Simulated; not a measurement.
# SrHfN2: stiffness from strained cells, part 3 of 4

Aim: the elastic tensor from the stress of slightly strained cells, and the moduli that follow. Runs: cell and atoms relaxed (PAW); reference run (PAW); cell relaxed at 10 GPa (PAW); at 10 GPa (PAW); strain amplitude 0.04 (PAW).

DFT PBEsol.

### 6 The log goes on: cell relaxed at 10 GPa

Output, continued:

```text
SCF iter   2: F=—  HF=-19853.079337 eV  |F-HF|=—  |Δ(HF+E_count)|=   8.14e-5  Δρ=3.96e-4  dr2=8.44e-5  ethr=1.06e-6  ⟨swp⟩=2.0  Hψ=6130  notcnv=0  defer=293
SCF iter   3: F=—  HF=-19853.079333 eV  |F-HF|=—  |Δ(HF+E_count)|=   3.80e-6  Δρ=1.90e-4  dr2=1.67e-5  ethr=1.83e-7  ⟨swp⟩=2.0  Hψ=7931  notcnv=0  defer=170
SCF iter   4: F=—  HF=-19853.079325 eV  |F-HF|=—  |Δ(HF+E_count)|=   8.21e-6  Δρ=6.72e-5  dr2=1.79e-6  ethr=3.64e-8  ⟨swp⟩=2.0  Hψ=7987  notcnv=0  defer=44
SCF iter   5: F=—  HF=-19853.079324 eV  |F-HF|=—  |Δ(HF+E_count)|=   1.26e-6  Δρ=2.11e-5  dr2=1.83e-7  ethr=3.90e-9  ⟨swp⟩=2.1  Hψ=8725  notcnv=0  defer=25
SCF iter   6: F=—  HF=-19853.079324 eV  |F-HF|=—  |Δ(HF+E_count)|=   7.19e-8  Δρ=6.67e-6  dr2=1.67e-8  ethr=3.99e-10  ⟨swp⟩=2.0  Hψ=9450  notcnv=0  defer=26
SCF iter   7: F=—  HF=-19853.079324 eV  |F-HF|=—  |Δ(HF+E_count)|=  9.17e-10  Δρ=2.05e-6  dr2=2.04e-9  ethr=3.62e-11  ⟨swp⟩=2.0  Hψ=9439  notcnv=0  defer=26
SCF iter   8: F=—  HF=-19853.079324 eV  |F-HF|=—  |Δ(HF+E_count)|=  3.78e-10  Δρ=4.02e-7  dr2=9.38e-11  ethr=4.42e-12  ⟨swp⟩=2.2  Hψ=8439  notcnv=0  defer=26
SCF iter   9: F=-19853.079324 eV  HF=-19853.079324 eV  |F-HF|=3.64e-12  |Δ(HF+E_count)|=  7.28e-12  Δρ=7.51e-8  dr2=2.53e-12  ethr=1.00e-12  ⟨swp⟩=5.0  Hψ=21177  notcnv=0
SCF 5 converged in 9 iterations: F = -19853.079324 eV  dr2 = 2.53e-12
relax step   5: F+E_penalty+E_count = -19853.07932383 eV  Δ(F+E_penalty+E_count) = +1.935e-2 eV  max|allowed force component| = 3.044e-2 eV/Å  Δτ_max = 0.0015 Å  P = +10.104 GPa  Ω = 53.057 Å³  energy of the carried Pulay correction = +7.225e-3 eV  (9 SCF iters, accepted)
Crystal: 4 atoms, lattice volume = 53.072 Å³
iter 1 solved again at ethr=2.82e-8 eV; its pass at ethr=3.10e-3 eV (dr2=1.30e-5 eV) is discarded
SCF iter   1: F=—  HF=-19853.080304 eV  |F-HF|=—  |Δ(HF+E_count)|=         —  Δρ=1.14e-4  dr2=1.23e-5  ethr=2.82e-8  ⟨swp⟩=2.0  Hψ=18942  notcnv=0  defer=10
automatic band count: iteration 1 solves 27 bands in place of 28: the levels show a gap, and the empty bands left out lie too high to hold charge; the band table lists the bands solved (type scf.n_extra_bands for more)
preconditioner: auto → Resta (q_TF=auto, 2.664 Å⁻¹)  ε∞=5.0  [insulator: Δε(μ)=0.049 eV  Ē_g=17.009 eV  n_scr=22 (ndim 8)  ℏωp=33.8 eV  f_vac=0.000  ε∞_Penn≈5.0]
SCF iter   2: F=—  HF=-19853.080304 eV  |F-HF|=—  |Δ(HF+E_count)|=   7.27e-7  Δρ=3.78e-5  dr2=1.44e-6  ethr=2.68e-8  ⟨swp⟩=2.0  Hψ=7929  notcnv=0  defer=10
SCF iter   3: F=—  HF=-19853.080304 eV  |F-HF|=—  |Δ(HF+E_count)|=   2.14e-7  Δρ=1.64e-5  dr2=1.73e-7  ethr=3.13e-9  ⟨swp⟩=2.0  Hψ=6212  notcnv=0  defer=10
SCF iter   4: F=-19853.080304 eV  HF=-19853.080304 eV  |F-HF|=3.81e-9  |Δ(HF+E_count)|=   1.90e-8  Δρ=5.08e-6  dr2=1.08e-8  ethr=1.26e-10  ⟨swp⟩=5.1  Hψ=19789  notcnv=0
SCF 6 converged in 4 iterations: F = -19853.080304 eV  dr2 = 1.08e-8
relax step   6: F+E_penalty+E_count = -19853.08030417 eV  Δ(F+E_penalty+E_count) = -9.803e-4 eV  max|allowed force component| = 1.858e-4 eV/Å  Δτ_max = 0.0014 Å  P = +9.999 GPa  Ω = 53.072 Å³  energy of the carried Pulay correction = +7.185e-3 eV  (4 SCF iters, dr2 threshold 5.79e-8 eV, accepted)
Initial wavefunctions: pseudopotential atomic-orbital guess (no wavefunctions were taken with the density)
iter 1 solved again at ethr=1.15e-6 eV; its pass at ethr=3.10e-3 eV (dr2=5.28e-4 eV) is discarded
SCF iter   1: F=—  HF=-19853.074531 eV  |F-HF|=—  |Δ(HF+E_count)|=         —  Δρ=2.37e-4  dr2=4.68e-6  ethr=1.15e-6  ⟨swp⟩=3.0  Hψ=35109  notcnv=0  defer=561
preconditioner: auto → Resta (q_TF=auto, 2.664 Å⁻¹)  ε∞=4.7  [insulator: Δε(μ)=0.051 eV  Ē_g=17.502 eV  n_scr=22 (ndim 8)  ℏωp=33.8 eV  f_vac=0.000  ε∞_Penn≈4.7]
SCF iter   2: F=—  HF=-19853.074536 eV  |F-HF|=—  |Δ(HF+E_count)|=   5.48e-6  Δρ=1.25e-4  dr2=2.12e-6  ethr=1.02e-8  ⟨swp⟩=2.0  Hψ=9517  notcnv=0  defer=525
SCF iter   3: F=—  HF=-19853.074537 eV  |F-HF|=—  |Δ(HF+E_count)|=   1.01e-6  Δρ=6.23e-5  dr2=2.52e-7  ethr=4.62e-9  ⟨swp⟩=2.0  Hψ=7652  notcnv=0  defer=424
SCF iter   4: F=—  HF=-19853.074538 eV  |F-HF|=—  |Δ(HF+E_count)|=   5.07e-7  Δρ=3.10e-6  dr2=2.90e-9  ethr=5.47e-10  ⟨swp⟩=2.0  Hψ=7954  notcnv=0  defer=425
SCF iter   5: F=—  HF=-19853.074538 eV  |F-HF|=—  |Δ(HF+E_count)|=   1.62e-9  Δρ=2.19e-6  dr2=9.47e-10  ethr=6.30e-12  ⟨swp⟩=2.1  Hψ=9492  notcnv=0  defer=425
SCF iter   6: F=—  HF=-19853.074538 eV  |F-HF|=—  |Δ(HF+E_count)|=  8.88e-10  Δρ=3.94e-7  dr2=2.92e-11  ethr=1.00e-12  ⟨swp⟩=4.0  Hψ=26655  notcnv=0
SCF iter   7: F=-19853.074538 eV  HF=-19853.074538 eV  |F-HF|=0.00e0  |Δ(HF+E_count)|=  4.00e-11  Δρ=5.98e-8  dr2=1.05e-12  ethr=1.00e-12  ⟨swp⟩=5.0  Hψ=19919  notcnv=0
SCF 7 converged in 7 iterations: F = -19853.074538 eV  dr2 = 1.05e-12
relax step   7: F+E_penalty+E_count = -19853.07453789 eV  Δ(F+E_penalty+E_count) = +5.766e-3 eV  max|allowed force component| = 1.460e-3 eV/Å  Δτ_max = 0.0000 Å  P = +9.844 GPa  Ω = 53.072 Å³  stress off target by 1.56e-1 GPa  SCF on the basis re-selected at this cell (its energy is not comparable with the rows above)  (7 SCF iters)
basis re-selected at this cell: Δ(F+E_penalty+E_count) = +5.766e-3 eV, ΔP = -0.155 GPa vs the last step (what re-selecting the basis moved, of the pressure what is left beyond the Pulay correction that the steps carried, after the strain that the cell walked since its last selection, with what the two solves' SCF thresholds leave and, on support functions, any second-order correction that the steps lacked; it is no measure of the basis error at this ecutwfc). This SCF's stress stands 1.56e-1 GPa from its target on what of the cell is left free (relax.cell.stress_tol is 5.00e-2 GPa) and its largest allowed force component is 1.46e-3 eV/Å (relax.f_tol is 2.00e-3 eV/Å): not within both, so this SCF does not close the relaxation
Crystal: 4 atoms, lattice volume = 53.033 Å³
iter 1 solved again at ethr=1.14e-8 eV; its pass at ethr=3.10e-3 eV (dr2=5.26e-6 eV) is discarded
SCF iter   1: F=—  HF=-19853.072219 eV  |F-HF|=—  |Δ(HF+E_count)|=         —  Δρ=8.84e-5  dr2=4.57e-6  ethr=1.14e-8  ⟨swp⟩=2.2  Hψ=22024  notcnv=0  defer=109
automatic band count: iteration 1 solves 27 bands in place of 28: the levels show a gap, and the empty bands left out lie too high to hold charge; the band table lists the bands solved (type scf.n_extra_bands for more)
preconditioner: auto → Resta (q_TF=auto, 2.664 Å⁻¹)  ε∞=5.0  [insulator: Δε(μ)=0.051 eV  Ē_g=17.009 eV  n_scr=22 (ndim 8)  ℏωp=33.8 eV  f_vac=0.000  ε∞_Penn≈5.0]
SCF iter   2: F=—  HF=-19853.072221 eV  |F-HF|=—  |Δ(HF+E_count)|=   2.11e-6  Δρ=2.38e-5  dr2=3.38e-7  ethr=9.93e-9  ⟨swp⟩=2.0  Hψ=7938  notcnv=0  defer=109
SCF iter   3: F=—  HF=-19853.072221 eV  |F-HF|=—  |Δ(HF+E_count)|=   4.30e-8  Δρ=1.28e-5  dr2=1.02e-7  ethr=1.32e-10  ⟨swp⟩=5.0  Hψ=20179  notcnv=0
SCF iter   4: F=-19853.072221 eV  HF=-19853.072221 eV  |F-HF|=6.30e-8  |Δ(HF+E_count)|=   1.03e-8  Δρ=6.31e-6  dr2=2.26e-8  ethr=1.32e-10  ⟨swp⟩=4.8  Hψ=19023  notcnv=0
SCF 8 converged in 4 iterations: F = -19853.072221 eV  dr2 = 2.26e-8
relax step   8: F+E_penalty+E_count = -19853.07222124 eV  Δ(F+E_penalty+E_count) = +2.317e-3 eV  max|allowed force component| = 1.622e-4 eV/Å  Δτ_max = 0.0002 Å  P = +9.997 GPa  Ω = 53.033 Å³  energy of the carried Pulay correction = +1.042e-4 eV  (4 SCF iters, dr2 threshold 6.07e-8 eV, accepted)
iter 1 solved again at ethr=1.20e-6 eV; its pass at ethr=3.10e-3 eV (dr2=5.53e-4 eV) is discarded
SCF iter   1: F=—  HF=-19853.072117 eV  |F-HF|=—  |Δ(HF+E_count)|=         —  Δρ=8.24e-6  dr2=2.41e-8  ethr=1.20e-6  ⟨swp⟩=3.0  Hψ=35057  notcnv=0  defer=561
eigensolver tolerance schedule: the retry pair's looser diagonalisation over-reported the residual by 22996.06 of it (diagonalisation noise at an unbounded share of the residual, at the tolerance the schedule requests for it); recorded, not acted on — ethr = c·dr2/N_el stays at c = 1.0e-1
preconditioner: auto → Resta (q_TF=auto, 2.664 Å⁻¹)  ε∞=4.7  [insulator: Δε(μ)=0.050 eV  Ē_g=17.503 eV  n_scr=22 (ndim 8)  ℏωp=33.8 eV  f_vac=0.000  ε∞_Penn≈4.7]
SCF iter   2: F=—  HF=-19853.072121 eV  |F-HF|=—  |Δ(HF+E_count)|=   3.23e-6  Δρ=5.17e-6  dr2=1.39e-8  ethr=5.23e-11  ⟨swp⟩=4.0  Hψ=15856  notcnv=0  defer=522
SCF iter   3: F=—  HF=-19853.072121 eV  |F-HF|=—  |Δ(HF+E_count)|=   4.05e-9  Δρ=2.73e-6  dr2=3.38e-9  ethr=3.02e-11  ⟨swp⟩=2.0  Hψ=7732  notcnv=0  defer=522
SCF iter   4: F=—  HF=-19853.072121 eV  |F-HF|=—  |Δ(HF+E_count)|=  1.02e-10  Δρ=7.38e-7  dr2=2.63e-10  ethr=7.34e-12  ⟨swp⟩=2.2  Hψ=6663  notcnv=0  defer=522
SCF iter   5: F=-19853.072121 eV  HF=-19853.072121 eV  |F-HF|=1.46e-11  |Δ(HF+E_count)|=  3.64e-12  Δρ=3.96e-7  dr2=3.98e-11  ethr=1.00e-12  ⟨swp⟩=4.0  Hψ=23829  notcnv=0
SCF 9 converged in 5 iterations: F = -19853.072121 eV  dr2 = 3.98e-11
relax step   9: F+E_penalty+E_count = -19853.07212053 eV  Δ(F+E_penalty+E_count) = +1.007e-4 eV  max|allowed force component| = 1.801e-4 eV/Å  Δτ_max = 0.0000 Å  P = +9.996 GPa  Ω = 53.033 Å³  stress off target by 5.19e-3 GPa  SCF on the basis re-selected at this cell (its energy is not comparable with the rows above)  (5 SCF iters)
basis re-selected at this cell: Δ(F+E_penalty+E_count) = +1.007e-4 eV, ΔP = -0.002 GPa vs the last step (what re-selecting the basis moved, of the pressure what is left beyond the Pulay correction that the steps carried, after the strain that the cell walked since its last selection, with what the two solves' SCF thresholds leave and, on support functions, any second-order correction that the steps lacked; it is no measure of the basis error at this ecutwfc). This SCF's stress stands 5.19e-3 GPa from its target on what of the cell is left free (relax.cell.stress_tol is 5.00e-2 GPa) and its largest allowed force component is 1.80e-4 eV/Å (relax.f_tol is 2.00e-3 eV/Å): within both
SCF converged after 5 iterations
Free energy (F): -19853.072121 eV
Harris-Foulkes:  -19853.072121 eV  (|F-HF|=1.46e-11)
Internal energy: -19853.072121 eV  (E = F + TS)
E sigma→0 (E₀):  -19853.072121 eV
Fermi energy:    15.665583 eV
--- Per-component energies (eV) ---
  E_band       = 31.639311
  E_kinetic    = 937.048823
  E_local      = -7316.994798  (includes V_loc(G=0)·N_el)
  E_nonlocal   = -942.098064
  E_hartree    = 3299.935679
  E_xc         = -593.099931
  E_vxc        = -585.784181  (∫ρ·V_xc dr)
  E_paw        = -9696.703323  (= ΣΔE_a)
  E_vpaw       = 1339.596111  (= ΣTr[D̂ρ^β])
  E_aug_tail   = 0.000184  (compensation charges beyond the density's cutoff)
  E_ewald      = -5542.602328
  E_core_change = 1.441637  (= ΣΔE_core)
  E_smearing   = -0.000000  (= −TS)
  E_closure    = -0.000000  (closes the sum)
  Σ components = -19853.072121   (vs F -19853.072121, Δ=0.00e0)
--- Forces (eV/Å), atoms counted from 1 ---
  atom   1  Sr     0.00000000    -0.00000000     0.00000000
  atom   2  Hf    -0.00000000     0.00000000     0.00000000
  atom   3  N      0.00000000    -0.00000000     0.00018008
  atom   4  N     -0.00000000     0.00000000    -0.00018008
  max |Σ_I F_I| component: 2.31e-18 eV/Å
--- Stress (GPa, compression-positive) ---
        9.994808       0.000000      -0.000000
        0.000000       9.994808      -0.000000
       -0.000000      -0.000000       9.998014
  P = ⅓ Tr σ = 9.9959 GPa (99.959 kbar)
--- Relaxed structure (7 steps of the walk, 5 accepted, 2 SCFs on fresh bases) ---
  F+E_penalty+E_count = -19853.07212053 eV   max|allowed force component| = 1.801e-4 eV/Å   (the final SCF, on the basis selected at the relaxed cell)
  cell:  # Å, volume = 53.0330 Å³
    - [1.6295677943330509, 0.9408314047192925, 5.765151579489178]
    - [-1.6295677943330509, 0.9408314047192925, 5.765151579489178]
    - [2.213683260838031e-34, -1.8816628094435033, 5.765151579488375]
  atoms:
    - { symbol: Sr, position: [-1.5414769096832824e-20, -1.5414769096832863e-20, -1.541476909668973e-20] }
    - { symbol: Hf, position: [0.5, 0.5, 0.5000000000000001] }
    - { symbol: N, position: [0.23390786835366625, 0.23390786835366625, 0.23390786835366628] }
    - { symbol: N, position: [0.7660921316463339, 0.7660921316463339, 0.7660921316463339] }
```

Wall time 58 s (2 threads of Arm Neoverse V1, shared host); peak memory 0.53 GiB.

Step by step:

```csv
step,energy from step 1 (eV/cell),largest force component (eV/Å),pressure (GPa),volume (Å³)
1,0.0000,0.0005,0.01,55.94
2x,0.5883,1.1629,27.64,49.18
3,0.0601,0.0378,8.53,53.42
4x,0.0893,0.0579,10.60,52.97
5,0.0795,0.0304,10.10,53.06
6,0.0785,0.0002,10.00,53.07
7,0.0842,0.0015,9.84,53.07
8,0.0866,0.0002,10.00,53.03
9,0.0867,0.0002,10.00,53.03
```

Step 1 is the start. Steps 7, 9 repeat the geometry before on a plane-wave basis chosen anew for that cell, so the energy can jump there without any move; the table keeps such jumps. 2 steps were tried and not accepted (2, 4; marked x where the table lists them).

| input's cell | before | after | change |
| --- | --- | --- | --- |
| a (Å) | 6.167 | 6.064 | -1.7 % |
| b (Å) | 6.167 | 6.064 | -1.7 % |
| c (Å) | 6.167 | 6.064 | -1.7 % |
| α (°) | 31.23 | 31.17 | -0.05° |
| β (°) | 31.23 | 31.17 | -0.05° |
| γ (°) | 31.23 | 31.17 | -0.05° |
| volume (Å³/atom) | 13.98 | 13.26 | -5.2 % |

The largest move, 0.01 Å, apart from the change of the cell, is shared by several atoms, N3 among them.

(Part 3 of 4 ends here.)
